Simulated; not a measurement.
# CaZr: what a guessed cell relaxes into

Where does this trial cell of CaZr go when cell and atoms are let free?

Program: an electronic-structure code. Level of theory: DFT PBE, scalar-relativistic, plane waves, PAW. These are calculated values, not measurements.

### Step 1. The system as given

It takes space group Pm-3m (No. 221, cubic). Conventional cell: a = 3.750 Å, b = 3.750 Å, c = 3.750 Å, α = 90.00°, β = 90.00°, γ = 90.00°. Around Ca (site symmetry m-3m) lie 8 Zr at 3.25 Å. Around Zr (site symmetry m-3m) lie 8 Ca at 3.25 Å.

Coordinates:

```cif
data_structure
_symmetry_space_group_name_H-M 'P 1'
_symmetry_Int_Tables_number 1
_cell_length_a 3.7503
_cell_length_b 3.7503
_cell_length_c 3.7503
_cell_angle_alpha 90.000
_cell_angle_beta 90.000
_cell_angle_gamma 90.000
_cell_volume 52.75
loop_
_atom_site_label
_atom_site_type_symbol
_atom_site_fract_x
_atom_site_fract_y
_atom_site_fract_z
_atom_site_occupancy
Ca1 Ca 0.50000 0.50000 0.50000 1
Zr1 Zr 0.00000 0.00000 0.00000 1
```

Recipe of the guess: species swapped into a database cell of TmMg (Pm-3m, No. 221), with Ca on the Tm sites and Zr on the Mg sites. The dimensions are guesses.

### Step 2. Probe: one point on a coarse mesh

input.yaml reads:

```yaml
crystal:
  lattice:
    - [3.75027813, 0.0, 0.0]
    - [0.0, 3.75027813, 0.0]
    - [0.0, 0.0, 3.75027813]
  atoms:
    - { symbol: Ca, position: [0.5, 0.5, 0.5] }
    - { symbol: Zr, position: [0.0, 0.0, 0.0] }
basis:
  ecutwfc: 420
kpoints:
  mp_grid: { grid: [4, 4, 4] }
hamiltonian:
  xc: pbe
scf:
  occupations: { method: gaussian, width: 0.1 }
  lower_state_search: "off"
output:
  forces: true
  stress: true
  eigenvalues: true
```

Launch:

```console
$ dft run input.yaml --threads 1 --pin off --max-ram 2048MiB --backend cpu --events-out ev --progress --plain --runs-dir out
```

Output:

```text
Warning: RAYON_NUM_THREADS=1 ignored (pool sized by the plan → 1); use --threads N
Engine: dft, aarch64-unknown-linux-gnu
Pseudopotentials: kind: paw
Pseudopotential: Ca, paw, valence charge 10, recommended cutoff 420 eV (normal), Ca.paw
Pseudopotential: Zr, paw, valence charge 12, recommended cutoff 420 eV (normal), Zr.paw
Functional definition: PBE
  parameter kappa = 0.804
  parameter beta = 0.06672455060314922
  exchange = pbe_x(kappa = kappa, mu = beta*pi^2/3)
  correlation = pbe_c(beta = beta)
Crystal: 2 atoms, lattice volume = 52.746 Å³
Basis set: ecut = 420 eV, 1021 PW (Γ), exchange–correlation on 54×54×54 points (8 copies of the dense FFT grid, shifted against one another)
Bands: 15, of which v1, the nominal top of the filled ones, is band 11 counted from 1 (10 counted from 0)
Symmetry: 48 space group operations
Space group: Pm-3m (ITA 221), of the structure as read, at distance tolerance 3.8e-5 Å
k-points: 10 of 64
Non-local potential: Ca, projectors of the file, l = 0: 3, l = 1: 2, l = 2: 2
Non-local potential: Zr, projectors of the file, l = 0: 3, l = 1: 2, l = 2: 2, l = 3: 2
PAW form: soft (Blöchl's): semilocal exchange-correlation on the pseudo side does not see the compensation charge
PAW one-centre angular grid: Ca, 110 points (default); XC on 64 Gauss nodes
PAW one-centre angular grid: Zr, 590 points (default); XC on 64 Gauss nodes
Initial density: superposition of atomic densities (neutral atoms: chi_scale 0, normalization atom), corrected by the library's trained network
Initial wavefunctions: pseudopotential atomic-orbital guess
Functional: x = pbe(κ = 0.804, μ = 0.2195149727645171), c = pbe(β = 0.06672455060314922)
SCF iter   1: F=—  HF=-5999.380970 eV  |F-HF|=—  |Δ(HF+E_count)|=         —  Δρ=2.89e-3  dr2=7.49e-3  ethr=1.77e-3  ⟨swp⟩=6.1  Hψ=845  notcnv=0
preconditioner: auto → none  [insulator: Δε(μ)=0.184 eV  Ē_g=2.752 eV  σ=0.100 eV  W_gap=0.51  n_scr=6 (ndim 8)  ℏωp=12.5 eV  f_vac=0.000  D(μ)=3.97/eV (n_scr^D=32)  ε∞_Penn≈21.7]
SCF iter   2: F=—  HF=-5999.379624 eV  |F-HF|=—  |Δ(HF+E_count)|=   1.35e-3  Δρ=1.65e-3  dr2=1.99e-3  ethr=3.41e-5  ⟨swp⟩=1.9  Hψ=248  notcnv=0
SCF iter   3: F=—  HF=-5999.379134 eV  |F-HF|=—  |Δ(HF+E_count)|=   4.89e-4  Δρ=6.16e-4  dr2=2.19e-4  ethr=9.03e-6  ⟨swp⟩=3.0  Hψ=262  notcnv=0
SCF iter   4: F=—  HF=-5999.379128 eV  |F-HF|=—  |Δ(HF+E_count)|=   6.80e-6  Δρ=1.88e-4  dr2=1.76e-5  ethr=9.95e-7  ⟨swp⟩=1.9  Hψ=177  notcnv=0
SCF iter   5: F=—  HF=-5999.379120 eV  |F-HF|=—  |Δ(HF+E_count)|=   7.18e-6  Δρ=2.51e-5  dr2=2.47e-7  ethr=7.98e-8  ⟨swp⟩=2.0  Hψ=178  notcnv=0
SCF iter   6: F=-5999.379120 eV  HF=-5999.379120 eV  |F-HF|=2.59e-9  |Δ(HF+E_count)|=   2.56e-8  Δρ=4.63e-6  dr2=6.65e-9  ethr=4.55e-10  ⟨swp⟩=5.0  Hψ=740  notcnv=0
SCF 1 converged in 6 iterations: F = -5999.379120 eV  dr2 = 6.65e-9
SCF converged after 6 iterations
Free energy (F): -5999.379120 eV
Harris-Foulkes:  -5999.379120 eV  (|F-HF|=2.59e-9)
Internal energy: -5999.359179 eV  (E = F + TS)
E sigma→0 (E₀):  -5999.369150 eV
Entropy (-TS):   -0.019942 eV (-9.971 meV/atom)
Fermi energy:    10.233612 eV
--- Per-component energies (eV) ---
  E_band       = -250.916911
  E_kinetic    = 611.496604
  E_local      = -1392.818484  (includes V_loc(G=0)·N_el)
  E_nonlocal   = 146.018874
  E_hartree    = 445.557271
  E_xc         = -298.107612
  E_vxc        = -361.088907  (∫ρ·V_xc dr)
  E_paw        = -3812.924436  (= ΣΔE_a)
  E_vpaw       = -145.638751  (= ΣTr[D̂ρ^β])
  E_aug_tail   = 0.000019  (compensation charges beyond the density's cutoff)
  E_ewald      = -1698.581415
  E_smearing   = -0.019942  (= −TS)
  E_closure    = -0.000000  (closes the sum)
  Σ components = -5999.379120   (vs F -5999.379120, Δ=0.00e0)
--- Forces (eV/Å), atoms counted from 1 ---
  atom   1  Ca     0.00000000     0.00000000     0.00000000
  atom   2  Zr    -0.00000000    -0.00000000     0.00000000
  max |Σ_I F_I| component: 1.41e-29 eV/Å
--- Stress (GPa, compression-positive) ---
        5.017291       0.000000      -0.000000
       -0.000000       5.017291       0.000000
        0.000000       0.000000       5.017291
  P = ⅓ Tr σ = 5.0173 GPa (50.173 kbar)
--- Band table (eV; the first three rows and the last of 10) ---
  k-point 0: bands = ["-38.8209", "-29.9514", "-16.8021", "-16.8021", "-16.8021", "-10.9718", "-10.9718", "-10.9718", "5.4615", "8.7258", "8.7258", "11.9538", "11.9538", "11.9538", "14.6185"]
  k-point 1: bands = ["-38.8176", "-29.9477", "-16.8538", "-16.7948", "-16.7948", "-11.0508", "-10.9730", "-10.9730", "6.3139", "9.0988", "9.1672", "11.6430", "11.6430", "12.2325", "13.4878"]
  k-point 2: bands = ["-38.8143", "-29.9441", "-16.9050", "-16.7874", "-16.7874", "-11.1282", "-10.9742", "-10.9742", "7.8833", "8.7072", "9.8744", "11.3703", "11.3703", "12.2152", "12.6033"]
  k-point 9: bands = ["-38.8020", "-29.9247", "-16.8860", "-16.8860", "-16.8860", "-11.0970", "-11.0970", "-11.0970", "9.6351", "9.6351", "9.6351", "11.1451", "11.1451", "11.1451", "13.6102"]
```

Wall time 0.78 s (1 thread of Arm Neoverse V2, shared host); peak memory 0.27 GiB.

Read-out: pressure 5.0 GPa, largest force 0.00 eV/Å, gap on this mesh none (metal). A cheap, loose relaxation comes first.

### Step 3. Rough relaxation on the coarse mesh

input.yaml, as its differences from that of step 2:

```diff
@@ -21 +21,6 @@
   eigenvalues: true
+relax:
+  adjacent_minimum: "off"
+  f_tol: 0.04
+  max_steps: 70
+  cell: { stress_tol: 0.4 }
```

Launch:

```console
$ dft run input.yaml --threads 1 --pin off --max-ram 2048MiB --backend cpu --events-out ev --progress --plain --runs-dir out
```

Output:

```text
Warning: RAYON_NUM_THREADS=1 ignored (pool sized by the plan → 1); use --threads N
Engine: dft, aarch64-unknown-linux-gnu
Pseudopotentials: kind: paw
Pseudopotential: Ca, paw, valence charge 10, recommended cutoff 420 eV (normal), Ca.paw
Pseudopotential: Zr, paw, valence charge 12, recommended cutoff 420 eV (normal), Zr.paw
Functional definition: PBE
  parameter kappa = 0.804
  parameter beta = 0.06672455060314922
  exchange = pbe_x(kappa = kappa, mu = beta*pi^2/3)
  correlation = pbe_c(beta = beta)
Crystal: 2 atoms, lattice volume = 52.746 Å³
Basis set: ecut = 420 eV, 1021 PW (Γ), exchange–correlation on 54×54×54 points (8 copies of the dense FFT grid, shifted against one another)
Bands: 15, of which v1, the nominal top of the filled ones, is band 11 counted from 1 (10 counted from 0)
Symmetry: 48 space group operations
Space group: Pm-3m (ITA 221), of the structure as read, at distance tolerance 3.8e-5 Å
k-points: 10 of 64
Non-local potential: Ca, projectors of the file, l = 0: 3, l = 1: 2, l = 2: 2
Non-local potential: Zr, projectors of the file, l = 0: 3, l = 1: 2, l = 2: 2, l = 3: 2
PAW form: soft (Blöchl's): semilocal exchange-correlation on the pseudo side does not see the compensation charge
PAW one-centre angular grid: Ca, 110 points (default); XC on 64 Gauss nodes
PAW one-centre angular grid: Zr, 590 points (default); XC on 64 Gauss nodes
Initial density: superposition of atomic densities (neutral atoms: chi_scale 0, normalization atom), corrected by the library's trained network
Initial wavefunctions: pseudopotential atomic-orbital guess
Functional: x = pbe(κ = 0.804, μ = 0.2195149727645171), c = pbe(β = 0.06672455060314922)
SCF iter   1: F=—  HF=-5999.380970 eV  |F-HF|=—  |Δ(HF+E_count)|=         —  Δρ=2.89e-3  dr2=7.49e-3  ethr=1.77e-3  ⟨swp⟩=6.1  Hψ=845  notcnv=0
preconditioner: auto → none  [insulator: Δε(μ)=0.184 eV  Ē_g=2.752 eV  σ=0.100 eV  W_gap=0.51  n_scr=6 (ndim 8)  ℏωp=12.5 eV  f_vac=0.000  D(μ)=3.97/eV (n_scr^D=32)  ε∞_Penn≈21.7]
SCF iter   2: F=—  HF=-5999.379624 eV  |F-HF|=—  |Δ(HF+E_count)|=   1.35e-3  Δρ=1.65e-3  dr2=1.99e-3  ethr=3.41e-5  ⟨swp⟩=1.9  Hψ=248  notcnv=0
SCF iter   3: F=—  HF=-5999.379134 eV  |F-HF|=—  |Δ(HF+E_count)|=   4.89e-4  Δρ=6.16e-4  dr2=2.19e-4  ethr=9.03e-6  ⟨swp⟩=3.0  Hψ=262  notcnv=0
SCF iter   4: F=—  HF=-5999.379128 eV  |F-HF|=—  |Δ(HF+E_count)|=   6.80e-6  Δρ=1.88e-4  dr2=1.76e-5  ethr=9.95e-7  ⟨swp⟩=1.9  Hψ=177  notcnv=0
SCF iter   5: F=—  HF=-5999.379120 eV  |F-HF|=—  |Δ(HF+E_count)|=   7.18e-6  Δρ=2.51e-5  dr2=2.47e-7  ethr=7.98e-8  ⟨swp⟩=2.0  Hψ=178  notcnv=0
SCF iter   6: F=-5999.379120 eV  HF=-5999.379120 eV  |F-HF|=2.59e-9  |Δ(HF+E_count)|=   2.56e-8  Δρ=4.63e-6  dr2=6.65e-9  ethr=4.55e-10  ⟨swp⟩=5.0  Hψ=740  notcnv=0
SCF 1 converged in 6 iterations: F = -5999.379120 eV  dr2 = 6.65e-9
relax step   1: F+E_penalty+E_count = -5999.37912047 eV  Δ(F+E_penalty+E_count) = +0.000e0 eV  max|allowed force component| = 2.584e-29 eV/Å  Δτ_max = 0.0000 Å  P = +5.017 GPa  Ω = 52.746 Å³  (6 SCF iters, dr2 threshold 1.00e-7 eV, accepted)
Crystal: 2 atoms, lattice volume = 59.152 Å³
Basis set: ecut = 420 eV, 1189 PW (Γ), exchange–correlation on 54×54×54 points (8 copies of the dense FFT grid, shifted against one another)
Initial density: handed on by an earlier stage of this run
Initial wavefunctions: those handed on with the density
iter 1 solved again at ethr=5.90e-5 eV; its pass at ethr=3.10e-3 eV (dr2=1.30e-2 eV) is discarded
SCF iter   1: F=—  HF=-5999.457751 eV  |F-HF|=—  |Δ(HF+E_count)|=         —  Δρ=3.11e-3  dr2=1.33e-2  ethr=5.90e-5  ⟨swp⟩=1.0  Hψ=975  notcnv=0
preconditioner: auto → Kerker (q_TF=auto, 2.314 Å⁻¹)  [metal: Δε(μ)=0.087 eV  Ē_g=2.528 eV  σ=0.100 eV  W_gap=0.43  n_scr=18 (ndim 8)  ℏωp=11.8 eV  f_vac=0.000  D(μ)=3.49/eV (n_scr^D=32)]
SCF iter   2: F=—  HF=-5999.455056 eV  |F-HF|=—  |Δ(HF+E_count)|=   2.70e-3  Δρ=1.41e-3  dr2=2.15e-3  ethr=5.90e-5  ⟨swp⟩=2.0  Hψ=174  notcnv=0
SCF iter   3: F=—  HF=-5999.454898 eV  |F-HF|=—  |Δ(HF+E_count)|=   1.58e-4  Δρ=5.23e-4  dr2=1.27e-4  ethr=9.79e-6  ⟨swp⟩=2.1  Hψ=187  notcnv=0
SCF iter   4: F=—  HF=-5999.454969 eV  |F-HF|=—  |Δ(HF+E_count)|=   7.12e-5  Δρ=7.28e-5  dr2=2.55e-6  ethr=5.79e-7  ⟨swp⟩=2.5  Hψ=224  notcnv=0
SCF iter   5: F=-5999.454971 eV  HF=-5999.454971 eV  |F-HF|=5.91e-9  |Δ(HF+E_count)|=   1.71e-6  Δρ=9.01e-6  dr2=3.86e-8  ethr=9.09e-10  ⟨swp⟩=6.4  Hψ=759  notcnv=0
SCF 2 converged in 5 iterations: F = -5999.454971 eV  dr2 = 3.86e-8
relax step   2: F+E_penalty+E_count = -5999.45497053 eV  Δ(F+E_penalty+E_count) = -7.585e-2 eV  max|allowed force component| = 3.362e-29 eV/Å  Δτ_max = 0.0000 Å  P = -0.741 GPa  Ω = 59.152 Å³  energy of the carried Pulay correction = -3.561e-4 eV  (5 SCF iters, dr2 threshold 2.00e-7 eV, accepted)
Crystal: 2 atoms, lattice volume = 58.242 Å³
Basis set: ecut = 420 eV, 1141 PW (Γ), exchange–correlation on 54×54×54 points (8 copies of the dense FFT grid, shifted against one another)
iter 1 solved again at ethr=1.07e-6 eV; its pass at ethr=3.10e-3 eV (dr2=2.36e-4 eV) is discarded
SCF iter   1: F=—  HF=-5999.457422 eV  |F-HF|=—  |Δ(HF+E_count)|=         —  Δρ=4.17e-4  dr2=2.43e-4  ethr=1.07e-6  ⟨swp⟩=2.1  Hψ=966  notcnv=0
preconditioner: auto → Kerker (q_TF=auto, 2.320 Å⁻¹)  [metal: Δε(μ)=0.074 eV  Ē_g=2.570 eV  σ=0.100 eV  W_gap=0.38  n_scr=18 (ndim 8)  ℏωp=11.9 eV  f_vac=0.000  D(μ)=3.62/eV (n_scr^D=32)]
SCF iter   2: F=—  HF=-5999.457372 eV  |F-HF|=—  |Δ(HF+E_count)|=   5.02e-5  Δρ=1.89e-4  dr2=4.05e-5  ethr=1.07e-6  ⟨swp⟩=2.0  Hψ=174  notcnv=0
SCF iter   3: F=—  HF=-5999.457381 eV  |F-HF|=—  |Δ(HF+E_count)|=   8.62e-6  Δρ=6.83e-5  dr2=2.20e-6  ethr=1.84e-7  ⟨swp⟩=2.0  Hψ=178  notcnv=0
SCF iter   4: F=-5999.457381 eV  HF=-5999.457381 eV  |F-HF|=2.26e-8  |Δ(HF+E_count)|=   6.78e-7  Δρ=9.40e-6  dr2=4.01e-8  ethr=9.09e-10  ⟨swp⟩=2.6  Hψ=610  notcnv=0
SCF 3 converged in 4 iterations: F = -5999.457381 eV  dr2 = 4.01e-8
relax step   3: F+E_penalty+E_count = -5999.45738127 eV  Δ(F+E_penalty+E_count) = -2.411e-3 eV  max|allowed force component| = 2.104e-30 eV/Å  Δτ_max = 0.0000 Å  P = -0.084 GPa  Ω = 58.242 Å³  energy of the carried Pulay correction = -3.081e-4 eV  (4 SCF iters, dr2 threshold 2.00e-7 eV, accepted)
Initial wavefunctions: pseudopotential atomic-orbital guess (no wavefunctions were taken with the density)
iter 1 solved again at ethr=9.48e-8 eV; its pass at ethr=3.10e-3 eV (dr2=2.09e-5 eV) is discarded
SCF iter   1: F=—  HF=-5999.457729 eV  |F-HF|=—  |Δ(HF+E_count)|=         —  Δρ=1.06e-4  dr2=7.92e-7  ethr=9.48e-8  ⟨swp⟩=3.0  Hψ=1274  notcnv=0
preconditioner: auto → Kerker (q_TF=auto, 2.320 Å⁻¹)  [metal: Δε(μ)=0.075 eV  Ē_g=2.569 eV  σ=0.100 eV  W_gap=0.38  n_scr=18 (ndim 8)  ℏωp=11.9 eV  f_vac=0.000  D(μ)=3.61/eV (n_scr^D=32)]
SCF iter   2: F=—  HF=-5999.457746 eV  |F-HF|=—  |Δ(HF+E_count)|=   1.69e-5  Δρ=5.53e-5  dr2=2.10e-7  ethr=3.60e-9  ⟨swp⟩=1.8  Hψ=186  notcnv=0
SCF iter   3: F=—  HF=-5999.457747 eV  |F-HF|=—  |Δ(HF+E_count)|=   1.32e-6  Δρ=2.33e-6  dr2=1.47e-9  ethr=9.57e-10  ⟨swp⟩=2.2  Hψ=260  notcnv=0
SCF iter   4: F=-5999.457747 eV  HF=-5999.457747 eV  |F-HF|=1.03e-10  |Δ(HF+E_count)|=  9.96e-10  Δρ=6.44e-7  dr2=1.83e-10  ethr=5.82e-12  ⟨swp⟩=4.0  Hψ=453  notcnv=0
SCF 4 converged in 4 iterations: F = -5999.457747 eV  dr2 = 1.83e-10
relax step   4: F+E_penalty+E_count = -5999.45774731 eV  Δ(F+E_penalty+E_count) = -3.660e-4 eV  max|allowed force component| = 1.578e-30 eV/Å  Δτ_max = 0.0000 Å  P = -0.081 GPa  Ω = 58.242 Å³  stress off target by 8.07e-2 GPa  SCF on the basis re-selected at this cell (its energy is not comparable with the rows above)  (4 SCF iters)
basis re-selected at this cell: Δ(F+E_penalty+E_count) = -3.660e-4 eV, ΔP = +0.003 GPa vs the last step (what re-selecting the basis moved, of the pressure what is left beyond the Pulay correction that the steps carried, after the strain that the cell walked since its last selection, with what the two solves' SCF thresholds leave and, on support functions, any second-order correction that the steps lacked; it is no measure of the basis error at this ecutwfc). This SCF's stress stands 8.07e-2 GPa from its target on what of the cell is left free (relax.cell.stress_tol is 4.00e-1 GPa) and its largest allowed force component is 1.58e-30 eV/Å (relax.f_tol is 4.00e-2 eV/Å): within both
SCF converged after 4 iterations
Free energy (F): -5999.457747 eV
Harris-Foulkes:  -5999.457747 eV  (|F-HF|=1.03e-10)
Internal energy: -5999.439682 eV  (E = F + TS)
E sigma→0 (E₀):  -5999.448715 eV
Entropy (-TS):   -0.018066 eV (-9.033 meV/atom)
Fermi energy:    9.080303 eV
--- Per-component energies (eV) ---
  E_band       = -279.748237
  E_kinetic    = 607.874704
  E_local      = -1471.566739  (includes V_loc(G=0)·N_el)
  E_nonlocal   = 145.582398
  E_hartree    = 471.455854
  E_xc         = -296.700945
  E_vxc        = -359.177805  (∫ρ·V_xc dr)
  E_paw        = -3812.706042  (= ΣΔE_a)
  E_vpaw       = -145.372344  (= ΣTr[D̂ρ^β])
  E_aug_tail   = 0.000018  (compensation charges beyond the density's cutoff)
  E_ewald      = -1643.378930
  E_smearing   = -0.018066  (= −TS)
  E_closure    = 0.000000  (closes the sum)
  Σ components = -5999.457747   (vs F -5999.457747, Δ=0.00e0)
--- Forces (eV/Å), atoms counted from 1 ---
  atom   1  Ca     0.00000000    -0.00000000    -0.00000000
  atom   2  Zr    -0.00000000    -0.00000000    -0.00000000
  max |Σ_I F_I| component: 4.21e-30 eV/Å
--- Stress (GPa, compression-positive) ---
       -0.080749       0.000000       0.000000
        0.000000      -0.080749       0.000000
        0.000000       0.000000      -0.080749
  P = ⅓ Tr σ = -0.0807 GPa (-0.807 kbar)
--- Band table (eV; the first three rows and the last of 10) ---
  k-point 0: bands = ["-40.2056", "-31.3691", "-18.1737", "-18.1737", "-18.1737", "-12.3810", "-12.3810", "-12.3810", "4.4421", "7.8027", "7.8027", "10.6416", "10.6416", "10.6416", "13.1665"]
  k-point 1: bands = ["-40.2036", "-31.3667", "-18.2093", "-18.1692", "-18.1692", "-12.4345", "-12.3809", "-12.3809", "5.2179", "8.0565", "8.1965", "10.3437", "10.3437", "10.8765", "12.2032"]
  k-point 2: bands = ["-40.2016", "-31.3642", "-18.2447", "-18.1646", "-18.1646", "-12.4872", "-12.3808", "-12.3808", "6.7087", "7.4810", "8.8066", "10.0774", "10.0774", "11.1118", "11.1771"]
  k-point 9: bands = ["-40.1942", "-31.3522", "-18.2316", "-18.2316", "-18.2316", "-12.4657", "-12.4657", "-12.4657", "8.4801", "8.4801", "8.4801", "9.9230", "9.9230", "9.9230", "12.0433"]
--- Relaxed structure (3 steps of the walk, 3 accepted, 1 SCFs on fresh bases) ---
  F+E_penalty+E_count = -5999.45774731 eV   max|allowed force component| = 1.578e-30 eV/Å   (the final SCF, on the basis selected at the relaxed cell)
  cell:  # Å, volume = 58.2420 Å³
    - [3.8762531388250836, 1.3160521286646111e-33, -1.7333369499485123e-33]
    - [1.0592614694129797e-33, 3.8762531388250836, 6.419766481290786e-35]
    - [-1.7333369499485123e-33, 6.419766481290786e-35, 3.8762531388250836]
  atoms:
    - { symbol: Ca, position: [0.5, 0.5, 0.5] }
    - { symbol: Zr, position: [-1.946103528511299e-46, -4.279526916892582e-36, -4.279526916900366e-36] }
```

It took 2.7 s on 1 thread of Arm Neoverse V2, shared host; peak memory 0.29 GiB.

Relaxation path:

```csv
step,energy from step 1 (eV/cell),largest force component (eV/Å),pressure (GPa),volume (Å³)
1,0.0000,0.0000,5.02,52.75
2,-0.0759,0.0000,-0.74,59.15
3,-0.0783,0.0000,-0.08,58.24
4,-0.0786,0.0000,-0.08,58.24
```

Step 1 is the start. Step 4 repeats the geometry before it on a plane-wave basis chosen anew for that cell, so its energy need not be comparable with the rows above.

|  | before | after | change |
| --- | --- | --- | --- |
| a (Å) | 3.750 | 3.876 | +3.4 % |
| b (Å) | 3.750 | 3.876 | +3.4 % |
| c (Å) | 3.750 | 3.876 | +3.4 % |
| volume (Å³/atom) | 26.37 | 29.12 | +10.4 % |
| shortest distance (Å) | 3.248 | 3.357 | +3.4 % |
| space group (0.01 Å) | Pm-3m | Pm-3m | same |

The run keeps the 48 symmetry operations of the start, so it could not have lowered the symmetry.

(Part 1 of 2 ends here.)
